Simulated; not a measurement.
**BaAlGeH: how the settings move a relaxation**

Question: which choices in the input matter for BaAlGeH?

Program: an electronic-structure code. Level of theory: reference: DFT, PBEsol, PAW with the program's default frozen-core files, scalar-relativistic; relaxation of cell and atoms. These are calculated values, not measurements.

1 further run of the same task is left out (set aside as unsound or not needed). Runs told in other sessions of the task aren't counted.

**1. The system as given**

The structure is trigonal, space group P3m1 (No. 156). Conventional cell: a = 4.345 Å, b = 4.345 Å, c = 5.216 Å, α = 90.00°, β = 90.00°, γ = 120.00°. Ba (site symmetry 3m) has 3 H at 2.60 Å in its first shell of neighbours. Al (site symmetry 3m) has 1 H at 1.73 Å in its first shell of neighbours. Around Ge (site symmetry 3m) lie 3 Al at 2.55 Å. H (site symmetry 3m) has 1 Al at 1.73 Å in its first shell of neighbours.

As a file:

```cif
data_structure
_symmetry_space_group_name_H-M 'P 1'
_symmetry_Int_Tables_number 1
_cell_length_a 4.3448
_cell_length_b 4.3448
_cell_length_c 5.2161
_cell_angle_alpha 90.000
_cell_angle_beta 90.000
_cell_angle_gamma 120.000
_cell_volume 85.27
loop_
_atom_site_label
_atom_site_type_symbol
_atom_site_fract_x
_atom_site_fract_y
_atom_site_fract_z
_atom_site_occupancy
Ba1 Ba 0.00000 0.00000 0.00000 1
Al1 Al 0.66667 0.33333 0.53950 1
Ge1 Ge 0.33333 0.66667 0.45510 1
H1 H 0.66667 0.33333 0.87030 1
```

**2. Baseline**

Input file input.yaml:

```yaml
crystal:
  lattice:
    - [4.34484000001, 0.0, 0.0]
    - [-2.17242, 3.76274181539, 0.0]
    - [0.0, 0.0, 5.21606]
  atoms:
    - { symbol: Ba, position: [0.0, 0.0, 0.0] }
    - { symbol: Al, position: [0.666666666667, 0.333333333333, 0.5395] }
    - { symbol: Ge, position: [0.333333333333, 0.666666666667, 0.4551] }
    - { symbol: H, position: [0.666666666667, 0.333333333333, 0.8703] }
kpoints:
  mp_grid: { grid: [8, 8, 6] }
scf:
  occupations: { method: fermi_dirac, width: 0.1 }
hamiltonian:
  xc: pbesol
  pseudopotentials: { kind: paw }
relax:
  f_tol: 0.002
  max_steps: 80
  cell: {}
output:
  forces: true
  stress: true
```

Started as:

```
> dft run input.yaml --threads 2 --pin off --max-ram 5120MiB --backend cpu --events-out ev --progress --plain --runs-dir out
```

The main lines of its log:

```text
[...]
Basis set: ecut = 420 eV, 1691 PW (Γ), exchange–correlation on 60×60×72 points (8 copies of the dense FFT grid, shifted against one another)
[...]
k-points: 50 of 384 (time reversal used)
[...]
SCF iter   1: F=—  HF=-10658.548030 eV  |F-HF|=—  |Δ(HF+E_count)|=         —  Δρ=4.20e-3  dr2=1.74e-2  ethr=1.77e-3  ⟨swp⟩=7.0  Hψ=5249  notcnv=0
preconditioner: auto → Resta (q_TF=auto, 2.266 Å⁻¹)  ε∞=3.6  [insulator: Δε(μ)=0.761 eV  Ē_g=9.967 eV  σ=0.100 eV  W_gap=0.96  n_scr=20 (ndim 8)  ℏωp=16.1 eV  f_vac=0.000  D(μ)=0.02/eV (n_scr^D=0)  ε∞_Penn≈3.6]
SCF iter   2: F=—  HF=-10658.542684 eV  |F-HF|=—  |Δ(HF+E_count)|=   5.35e-3  Δρ=2.10e-3  dr2=4.70e-3  ethr=6.21e-5  ⟨swp⟩=1.4  Hψ=1426  notcnv=0
[...]
relax step   1: F+E_penalty+E_count = -10658.54151011 eV  Δ(F+E_penalty+E_count) = +0.000e0 eV  max|allowed force component| = 1.474e-1 eV/Å  Δτ_max = 0.0000 Å  P = -1.183 GPa  Ω = 85.275 Å³  (7 SCF iters, dr2 threshold 1.00e-7 eV, accepted)
[...]
Basis set: ecut = 420 eV, 1511 PW (Γ), exchange–correlation on 60×60×72 points (8 copies of the dense FFT grid, shifted against one another)
[...]
relax step   2: F+E_penalty+E_count = -10658.45534571 eV  Δ(F+E_penalty+E_count) = +8.616e-2 eV  max|allowed force component| = 7.951e-1 eV/Å  Δτ_max = 0.1270 Å  P = +2.685 GPa  Ω = 79.316 Å³  energy of the carried Pulay correction = +1.403e-3 eV  (7 SCF iters
[...]
Basis set: ecut = 420 eV, 1643 PW (Γ), exchange–correlation on 60×60×72 points (8 copies of the dense FFT grid, shifted against one another)
[...]
relax step   3: F+E_penalty+E_count = -10658.55339403 eV  Δ(F+E_penalty+E_count) = -1.188e-2 eV  max|allowed force component| = 8.217e-2 eV/Å  Δτ_max = 0.0260 Å  P = -0.390 GPa  Ω = 83.636 Å³  energy of the carried Pulay correction = +3.761e-4 eV  (9 SCF iters
[...]
Basis set: ecut = 420 eV, 1619 PW (Γ), exchange–correlation on 60×60×72 points (8 copies of the dense FFT grid, shifted against one another)
[...]
relax step   4: F+E_penalty+E_count = -10658.55625742 eV  Δ(F+E_penalty+E_count) = -2.863e-3 eV  max|allowed force component| = 6.842e-2 eV/Å  Δτ_max = 0.0378 Å  P = +0.109 GPa  Ω = 82.366 Å³  energy of the carried Pulay correction = +6.724e-4 eV  (5 SCF iters
[...]
relax step   5: F+E_penalty+E_count = -10658.55703013 eV  Δ(F+E_penalty+E_count) = -7.727e-4 eV  max|allowed force component| = 9.542e-3 eV/Å  Δτ_max = 0.0162 Å  P = +0.013 GPa  Ω = 82.609 Å³  energy of the carried Pulay correction = +6.153e-4 eV  (5 SCF iters
[...]
relax step   6: F+E_penalty+E_count = -10658.55704186 eV  Δ(F+E_penalty+E_count) = -1.173e-5 eV  max|allowed force component| = 1.560e-3 eV/Å  Δτ_max = 0.0017 Å  P = +0.009 GPa  Ω = 82.625 Å³  energy of the carried Pulay correction = +6.115e-4 eV  (4 SCF iters
[...]
SCF iter   5: F=-10658.556502 eV  HF=-10658.556502 eV  |F-HF|=7.28e-12  |Δ(HF+E_count)|=  1.09e-11  Δρ=1.12e-7  dr2=4.95e-12  ethr=1.00e-12  ⟨swp⟩=4.1  Hψ=3209  notcnv=0
[...]
relax step   7: F+E_penalty+E_count = -10658.55650154 eV  Δ(F+E_penalty+E_count) = +5.403e-4 eV  max|allowed force component| = 1.690e-3 eV/Å  Δτ_max = 0.0000 Å  P = +0.002 GPa  Ω = 82.625 Å³  stress off target by 4.11e-3 GPa  SCF on the basis re-selected at t
[...]
SCF converged after 5 iterations
Free energy (F): -10658.556502 eV
[...]
E sigma→0 (E₀):  -10658.555841 eV
[...]
Fermi energy:    8.219376 eV
[...]
  P = ⅓ Tr σ = 0.0021 GPa (0.021 kbar)
--- Relaxed structure (6 steps of the walk, 5 accepted, 1 SCFs on fresh bases) ---
[...]
```

Run time: 26 s. Hardware: 2 threads of Arm Neoverse V2, shared host; peak memory 0.44 GiB.

**3. The same system, input altered**

input.yaml, as its differences from that of step 2:

```diff
@@ -11,7 +11,7 @@
 kpoints:
-  mp_grid: { grid: [8, 8, 6] }
+  mp_grid: { grid: [6, 6, 4] }
 scf:
-  occupations: { method: fermi_dirac, width: 0.1 }
+  occupations: { method: fixed }
 hamiltonian:
-  xc: pbesol
+  xc: pbe
   pseudopotentials: { kind: paw }
@@ -24 +24,7 @@
   stress: true
+  write_density: true
+  write_potential: true
+  elf: true
+  volumetric_format: npy
+basis:
+  xc_grid: 2
```

Started as:

```
> dft run input.yaml --threads 2 --pin off --max-ram 5120MiB --backend cpu --events-out ev --progress --plain --runs-dir out
```

Output:

```text
Engine: dft
Pseudopotentials: kind: paw
Pseudopotential: Ba, paw, valence charge 10, recommended cutoff 420 eV (normal), Ba.paw
Pseudopotential: Al, paw, valence charge 3, recommended cutoff 420 eV (normal), Al.paw
Pseudopotential: Ge, paw, valence charge 14, recommended cutoff 420 eV (normal), Ge.paw
Pseudopotential: H, paw, valence charge 1, recommended cutoff 420 eV (normal), H.paw
Functional definition: PBE
  parameter kappa = 0.804
  parameter beta = 0.06672455060314922
  exchange = pbe_x(kappa = kappa, mu = beta*pi^2/3)
  correlation = pbe_c(beta = beta)
Crystal: 4 atoms, lattice volume = 85.275 Å³
Basis set: ecut = 420 eV, 1691 PW (Γ), exchange–correlation on 60×60×72 points (8 copies of the dense FFT grid, shifted against one another)
Bands: 18, of which v1, the nominal top of the filled ones, is band 14 counted from 1 (13 counted from 0)
Symmetry: 6 space group operations
Space group: P3m1 (ITA 156), of the structure as read, at distance tolerance 4.4e-5 Å
k-points: 24 of 144 (time reversal used)
Non-local potential: Ba, projectors of the file, l = 0: 3, l = 1: 2, l = 2: 2, l = 3: 2
Non-local potential: Al, projectors of the file, l = 0: 2, l = 1: 2, l = 2: 1
Non-local potential: Ge, projectors of the file, l = 0: 2, l = 1: 2, l = 2: 3, l = 3: 1
Non-local potential: H, projectors of the file, l = 0: 2, l = 1: 1
PAW form: soft (Blöchl's): semilocal exchange-correlation on the pseudo side does not see the compensation charge
PAW one-centre angular grid: Ba, 194 points (default); XC on 64 Gauss nodes
PAW one-centre angular grid: Al, 110 points (default); XC on 64 Gauss nodes
PAW one-centre angular grid: Ge, 590 points (default); XC on 64 Gauss nodes
PAW one-centre angular grid: H, 110 points (default); XC on 64 Gauss nodes
Initial density: superposition of atomic densities (neutral atoms: chi_scale 0, normalization atom), corrected by the library's trained network
Initial wavefunctions: pseudopotential atomic-orbital guess
Functional: x = pbe(κ = 0.804, μ = 0.2195149727645171), c = pbe(β = 0.06672455060314922)
SCF iter   1: F=—  HF=-10800.018898 eV  |F-HF|=—  |Δ(HF+E_count)|=         —  Δρ=1.85e-3  dr2=3.43e-3  ethr=1.77e-3  ⟨swp⟩=4.6  Hψ=1968  notcnv=0  defer=40
preconditioner: auto → Resta (q_TF=auto, 2.266 Å⁻¹)  ε∞=3.6  [insulator: Δε(μ)=0.838 eV  Ē_g=10.043 eV  n_scr=20 (ndim 8)  ℏωp=16.1 eV  f_vac=0.000  ε∞_Penn≈3.6]
SCF iter   2: F=—  HF=-10800.017911 eV  |F-HF|=—  |Δ(HF+E_count)|=   9.87e-4  Δρ=1.12e-3  dr2=1.36e-3  ethr=1.23e-5  ⟨swp⟩=2.1  Hψ=872  notcnv=0  defer=46
SCF iter   3: F=—  HF=-10800.018036 eV  |F-HF|=—  |Δ(HF+E_count)|=   1.25e-4  Δρ=4.70e-4  dr2=2.47e-4  ethr=4.85e-6  ⟨swp⟩=2.4  Hψ=809  notcnv=0  defer=45
SCF iter   4: F=—  HF=-10800.017844 eV  |F-HF|=—  |Δ(HF+E_count)|=   1.92e-4  Δρ=1.50e-4  dr2=4.29e-5  ethr=8.83e-7  ⟨swp⟩=2.0  Hψ=747  notcnv=0  defer=45
SCF iter   5: F=—  HF=-10800.017836 eV  |F-HF|=—  |Δ(HF+E_count)|=   8.71e-6  Δρ=4.39e-5  dr2=2.98e-6  ethr=1.53e-7  ⟨swp⟩=2.0  Hψ=744  notcnv=0  defer=3
SCF iter   6: F=—  HF=-10800.017836 eV  |F-HF|=—  |Δ(HF+E_count)|=   6.63e-7  Δρ=1.26e-5  dr2=2.27e-7  ethr=1.06e-8  ⟨swp⟩=2.2  Hψ=528  notcnv=0  defer=3
SCF iter   7: F=-10800.017836 eV  HF=-10800.017836 eV  |F-HF|=1.85e-8  |Δ(HF+E_count)|=   3.79e-8  Δρ=3.97e-6  dr2=2.14e-8  ethr=3.57e-10  ⟨swp⟩=8.0  Hψ=2673  notcnv=0
SCF 1 converged in 7 iterations: F = -10800.017836 eV  dr2 = 2.14e-8
relax step   1: F+E_penalty+E_count = -10800.01783646 eV  Δ(F+E_penalty+E_count) = +0.000e0 eV  max|allowed force component| = 8.308e-2 eV/Å  Δτ_max = 0.0000 Å  P = +0.905 GPa  Ω = 85.275 Å³  (7 SCF iters, dr2 threshold 1.00e-7 eV, accepted)
Crystal: 4 atoms, lattice volume = 87.256 Å³
Basis set: ecut = 420 eV, 1727 PW (Γ), exchange–correlation on 60×60×72 points (8 copies of the dense FFT grid, shifted against one another)
Initial density: handed on by an earlier stage of this run
Initial wavefunctions: those handed on with the density
iter 1 solved again at ethr=7.56e-6 eV; its pass at ethr=3.10e-3 eV (dr2=2.12e-3 eV) is discarded
SCF iter   1: F=—  HF=-10800.021376 eV  |F-HF|=—  |Δ(HF+E_count)|=         —  Δρ=1.18e-3  dr2=2.08e-3  ethr=7.56e-6  ⟨swp⟩=2.0  Hψ=2317  notcnv=0  defer=45
preconditioner: auto → Resta (q_TF=auto, 2.257 Å⁻¹)  ε∞=3.5  [insulator: Δε(μ)=0.886 eV  Ē_g=9.999 eV  n_scr=20 (ndim 8)  ℏωp=15.9 eV  f_vac=0.000  ε∞_Penn≈3.5]
SCF iter   2: F=—  HF=-10800.020799 eV  |F-HF|=—  |Δ(HF+E_count)|=   5.78e-4  Δρ=5.66e-4  dr2=4.16e-4  ethr=7.43e-6  ⟨swp⟩=2.0  Hψ=578  notcnv=0  defer=45
SCF iter   3: F=—  HF=-10800.020697 eV  |F-HF|=—  |Δ(HF+E_count)|=   1.01e-4  Δρ=1.85e-4  dr2=2.75e-5  ethr=1.49e-6  ⟨swp⟩=2.3  Hψ=702  notcnv=0  defer=24
SCF iter   4: F=—  HF=-10800.020675 eV  |F-HF|=—  |Δ(HF+E_count)|=   2.22e-5  Δρ=7.41e-5  dr2=5.42e-6  ethr=9.84e-8  ⟨swp⟩=2.0  Hψ=744  notcnv=0  defer=2
SCF iter   5: F=-10800.020676 eV  HF=-10800.020676 eV  |F-HF|=1.31e-7  |Δ(HF+E_count)|=   6.86e-7  Δρ=1.50e-5  dr2=2.56e-7  ethr=1.43e-9  ⟨swp⟩=7.6  Hψ=3143  notcnv=0
SCF 2 converged in 5 iterations: F = -10800.020676 eV  dr2 = 2.56e-7
relax step   2: F+E_penalty+E_count = -10800.02067572 eV  Δ(F+E_penalty+E_count) = -2.839e-3 eV  max|allowed force component| = 6.334e-2 eV/Å  Δτ_max = 0.0119 Å  P = -0.269 GPa  Ω = 87.256 Å³  energy of the carried Pulay correction = -5.008e-4 eV  (5 SCF iters, dr2 threshold 4.00e-7 eV, accepted)
Crystal: 4 atoms, lattice volume = 86.908 Å³
iter 1 solved again at ethr=3.37e-5 eV; its pass at ethr=3.10e-3 eV (dr2=9.45e-3 eV) is discarded
SCF iter   1: F=—  HF=-10800.022586 eV  |F-HF|=—  |Δ(HF+E_count)|=         —  Δρ=2.61e-3  dr2=9.95e-3  ethr=3.37e-5  ⟨swp⟩=2.0  Hψ=2082  notcnv=0  defer=47
preconditioner: auto → Resta (q_TF=auto, 2.259 Å⁻¹)  ε∞=3.5  [insulator: Δε(μ)=0.691 eV  Ē_g=9.991 eV  n_scr=20 (ndim 8)  ℏωp=15.9 eV  f_vac=0.000  ε∞_Penn≈3.5]
SCF iter   2: F=—  HF=-10800.020040 eV  |F-HF|=—  |Δ(HF+E_count)|=   2.55e-3  Δρ=1.27e-3  dr2=2.18e-3  ethr=3.37e-5  ⟨swp⟩=2.3  Hψ=535  notcnv=0  defer=47
SCF iter   3: F=—  HF=-10800.019416 eV  |F-HF|=—  |Δ(HF+E_count)|=   6.24e-4  Δρ=1.65e-4  dr2=2.51e-5  ethr=7.79e-6  ⟨swp⟩=3.8  Hψ=818  notcnv=0  defer=45
SCF iter   4: F=—  HF=-10800.019437 eV  |F-HF|=—  |Δ(HF+E_count)|=   2.12e-5  Δρ=6.98e-5  dr2=3.99e-6  ethr=8.95e-8  ⟨swp⟩=2.0  Hψ=744  notcnv=0  defer=43
SCF iter   5: F=—  HF=-10800.019434 eV  |F-HF|=—  |Δ(HF+E_count)|=   3.51e-6  Δρ=1.76e-5  dr2=3.18e-7  ethr=1.42e-8  ⟨swp⟩=2.0  Hψ=744  notcnv=0  defer=42
SCF iter   6: F=-10800.019434 eV  HF=-10800.019434 eV  |F-HF|=1.72e-8  |Δ(HF+E_count)|=   3.11e-8  Δρ=5.08e-6  dr2=2.48e-8  ethr=8.96e-10  ⟨swp⟩=8.2  Hψ=2886  notcnv=0
SCF 3 converged in 6 iterations: F = -10800.019434 eV  dr2 = 2.48e-8
relax step   3: F+E_penalty+E_count = -10800.01943403 eV  Δ(F+E_penalty+E_count) = +1.242e-3 eV  max|allowed force component| = 1.170e-1 eV/Å  Δτ_max = 0.0447 Å  P = -0.125 GPa  Ω = 86.908 Å³  energy of the carried Pulay correction = -4.137e-4 eV  (6 SCF iters, dr2 threshold 2.51e-7 eV, rejected (line search))
[... 13 lines left out ...]
relax step   4: F+E_penalty+E_count = -10800.02244267 eV  Δ(F+E_penalty+E_count) = -1.767e-3 eV  max|allowed force component| = 9.482e-3 eV/Å  Δτ_max = 0.0171 Å  P = -0.039 GPa  Ω = 86.779 Å³  energy of the carried Pulay correction = -3.811e-4 eV  (8 SCF iters, accepted)
[... 9 lines left out ...]
relax step   5: F+E_penalty+E_count = -10800.02249936 eV  Δ(F+E_penalty+E_count) = -5.670e-5 eV  max|allowed force component| = 2.587e-2 eV/Å  Δτ_max = 0.0060 Å  P = +0.030 GPa  Ω = 86.615 Å³  energy of the carried Pulay correction = -3.399e-4 eV  (5 SCF iters, dr2 threshold 3.44e-8 eV, accepted)
[... 8 lines left out ...]
relax step   6: F+E_penalty+E_count = -10800.02256779 eV  Δ(F+E_penalty+E_count) = -6.843e-5 eV  max|allowed force component| = 5.660e-3 eV/Å  Δτ_max = 0.0048 Å  P = -0.002 GPa  Ω = 86.618 Å³  energy of the carried Pulay correction = -3.408e-4 eV  (4 SCF iters, dr2 threshold 4.18e-8 eV, accepted)
[... 9 lines left out ...]
relax step   7: F+E_penalty+E_count = -10800.02257551 eV  Δ(F+E_penalty+E_count) = -7.714e-6 eV  max|allowed force component| = 1.778e-4 eV/Å  Δτ_max = 0.0011 Å  P = +0.000 GPa  Ω = 86.644 Å³  energy of the carried Pulay correction = -3.472e-4 eV  (5 SCF iters, dr2 threshold 2.00e-9 eV, accepted)
Initial wavefunctions: pseudopotential atomic-orbital guess (no wavefunctions were taken with the density)
iter 1 solved again at ethr=3.99e-7 eV; its pass at ethr=3.10e-3 eV (dr2=1.12e-4 eV) is discarded
SCF iter   1: F=—  HF=-10800.021207 eV  |F-HF|=—  |Δ(HF+E_count)|=         —  Δρ=3.94e-4  dr2=3.06e-6  ethr=3.99e-7  ⟨swp⟩=3.0  Hψ=3034  notcnv=0  defer=45
SCF iter   2: F=—  HF=-10800.022486 eV  |F-HF|=—  |Δ(HF+E_count)|=   1.28e-3  Δρ=1.99e-4  dr2=7.26e-7  ethr=1.09e-8  ⟨swp⟩=2.0  Hψ=599  notcnv=0  defer=29
SCF iter   3: F=—  HF=-10800.022911 eV  |F-HF|=—  |Δ(HF+E_count)|=   4.25e-4  Δρ=1.57e-5  dr2=7.25e-9  ethr=2.59e-9  ⟨swp⟩=2.4  Hψ=592  notcnv=0  defer=30
SCF iter   4: F=—  HF=-10800.022913 eV  |F-HF|=—  |Δ(HF+E_count)|=   2.63e-6  Δρ=7.73e-7  dr2=6.72e-10  ethr=2.59e-11  ⟨swp⟩=2.0  Hψ=749  notcnv=0  defer=30
SCF iter   5: F=—  HF=-10800.022913 eV  |F-HF|=—  |Δ(HF+E_count)|=  4.04e-10  Δρ=4.03e-7  dr2=1.42e-10  ethr=2.40e-12  ⟨swp⟩=2.0  Hψ=745  notcnv=0  defer=30
SCF iter   6: F=-10800.022913 eV  HF=-10800.022913 eV  |F-HF|=2.00e-11  |Δ(HF+E_count)|=  1.24e-10  Δρ=1.48e-7  dr2=3.40e-11  ethr=1.00e-12  ⟨swp⟩=9.8  Hψ=3160  notcnv=0
SCF 8 converged in 6 iterations: F = -10800.022913 eV  dr2 = 3.40e-11
relax step   8: F+E_penalty+E_count = -10800.02291342 eV  Δ(F+E_penalty+E_count) = -3.379e-4 eV  max|allowed force component| = 1.759e-4 eV/Å  Δτ_max = 0.0000 Å  P = +0.004 GPa  Ω = 86.644 Å³  stress off target by 7.63e-3 GPa  SCF on the basis re-selected at this cell (its energy is not comparable with the rows above)  (6 SCF iters)
basis re-selected at this cell: Δ(F+E_penalty+E_count) = -3.379e-4 eV, ΔP = +0.004 GPa vs the last step (what re-selecting the basis moved, of the pressure what is left beyond the Pulay correction that the steps carried, after the strain that the cell walked since its last selection, with what the two solves' SCF thresholds leave and, on support functions, any second-order correction that the steps lacked; it is no measure of the basis error at this ecutwfc). This SCF's stress stands 7.63e-3 GPa from its target on what of the cell is left free (relax.cell.stress_tol is 5.00e-2 GPa) and its largest allowed force component is 1.76e-4 eV/Å (relax.f_tol is 2.00e-3 eV/Å): within both
SCF converged after 6 iterations
Free energy (F): -10800.022913 eV
Harris-Foulkes:  -10800.022913 eV  (|F-HF|=2.00e-11)
Internal energy: -10800.022913 eV  (E = F + TS)
E sigma→0 (E₀):  -10800.022913 eV
Fermi energy:    7.477265 eV
--- Per-component energies (eV) ---
  E_band       = -188.061223
  E_kinetic    = 316.633241
  E_local      = -3003.323594  (includes V_loc(G=0)·N_el)
  E_nonlocal   = 487.000587
  E_hartree    = 1303.301545
  E_xc         = -292.863827
  E_vxc        = -241.552082  (∫ρ·V_xc dr)
  E_paw        = -7713.709547  (= ΣΔE_a)
  E_vpaw       = -353.421745  (= ΣTr[D̂ρ^β])
  E_aug_tail   = -0.000882  (compensation charges beyond the density's cutoff)
  E_ewald      = -1897.060437
  E_smearing   = -0.000000  (= −TS)
  E_closure    = 0.000000  (closes the sum)
  Σ components = -10800.022913   (vs F -10800.022913, Δ=0.00e0)
--- Forces (eV/Å), atoms counted from 1 ---
  atom   1  Ba     0.00000000     0.00000000    -0.00002011
  atom   2  Al    -0.00000000    -0.00000000     0.00017552
  atom   3  Ge     0.00000000     0.00000000    -0.00009429
  atom   4  H      0.00000000     0.00000000    -0.00006251
  max |Σ_I F_I| component: 1.39e-6 eV/Å
--- Stress (GPa, compression-positive) ---
        0.002239      -0.000000       0.000000
       -0.000000       0.002239       0.000000
        0.000000       0.000000       0.007628
  P = ⅓ Tr σ = 0.0040 GPa (0.040 kbar)
--- Band table (eV; the first three rows and the last of 24) ---
  k-point 0: bands = ["-19.7702", "-15.7765", "-15.7765", "-15.7361", "-15.7361", "-15.7314", "-5.1547", "-4.8081", "-4.8081", "-1.6455", "3.2128", "6.7650", "7.1133", "7.1133", "8.6217", "10.7623", "10.7623", "11.8396"]
  k-point 1: bands = ["-19.7687", "-15.7765", "-15.7765", "-15.7361", "-15.7361", "-15.7314", "-5.2908", "-4.8042", "-4.8042", "-1.2749", "2.7651", "7.0669", "7.2663", "7.2663", "8.7800", "9.9153", "9.9153", "10.8643"]
  k-point 2: bands = ["-19.7672", "-15.7765", "-15.7765", "-15.7362", "-15.7362", "-15.7313", "-5.4122", "-4.8002", "-4.8002", "-0.8579", "2.2793", "7.4566", "7.4566", "7.4773", "8.7629", "9.4688", "9.4688", "10.2336"]
  k-point 23: bands = ["-19.7196", "-15.7756", "-15.7747", "-15.7370", "-15.7360", "-15.7293", "-5.2735", "-5.1567", "-5.1008", "-0.0101", "1.7271", "4.4984", "5.3456", "7.0891", "10.6758", "11.1810", "12.0842", "12.3278"]
--- Relaxed structure (7 steps of the walk, 6 accepted, 1 SCFs on fresh bases) ---
  F+E_penalty+E_count = -10800.02291342 eV   max|allowed force component| = 1.759e-4 eV/Å   (the final SCF, on the basis selected at the relaxed cell)
  cell:  # Å, volume = 86.6437 Å³
    - [4.373887027406667, -2.9061425633130457e-12, -2.833141126415164e-18]
    - [-2.186943513700817, 3.787897279018829, 8.526308909127412e-19]
    - [-3.4012378140074852e-18, -7.817552495979109e-19, 5.22963437719642]
  atoms:
    - { symbol: Ba, position: [1.3862905727655178e-17, -1.851038452394667e-17, 0.00012996680107118426] }
    - { symbol: Al, position: [0.6666666666666667, 0.33333333333333337, 0.5404412661633252] }
    - { symbol: Ge, position: [0.33333333333333337, 0.6666666666666665, 0.4515918708101501] }
    - { symbol: H, position: [0.6666666666666667, 0.33333333333333337, 0.8727368962254535] }
```

It took 15 s on 2 threads of Arm Neoverse V2, shared host; peak memory 0.36 GiB.

**4. Can this result be trusted?**

This run ends as converged. Convergence says nothing about whether the input makes sense.

Fixed occupations are right only where a gap separates filled from empty bands at every k-point. This system has one (0.81 eV on the mesh), so they are sound here.

The occupations need no remedy; a run with other occupations serves as a check.

A change of functional puts the total energy on another scale; the gap on the mesh goes from 0.74 to 0.81 eV and the final volume goes from 82.63 to 86.64 Å³. The k-point mesh and smearing changed too.

**5. Comparison**

```
                                                                   run     ending   energy change  pressure (GPa)  gap (eV)  force (eV/Å)  cycles  time
                                                             reference  converged               -             0.0      0.74          0.00      42  26 s
1: mp_grid.grid [6, 6, 4], occupations.method fixed, xc pbe, xc_grid 2  converged  not comparable             0.0      0.81          0.00      46  15 s
```

Times don't compare one to one where runs were asked for different outputs or read a saved state (see the inputs); cycles may leave out searches for a lower state.

What this shows: After a change of functional the difference of the totals has no physical meaning; the gap on the mesh goes from 0.74 to 0.81 eV and the final volume goes from 82.63 to 86.64 Å³. The k-point mesh and smearing changed too. The gap of the reference lacks spin-orbit coupling, though the cell holds Ba.

These are semilocal Kohn-Sham gaps, which aren't the measured quantity. Such gaps usually fall short of the measured ones.
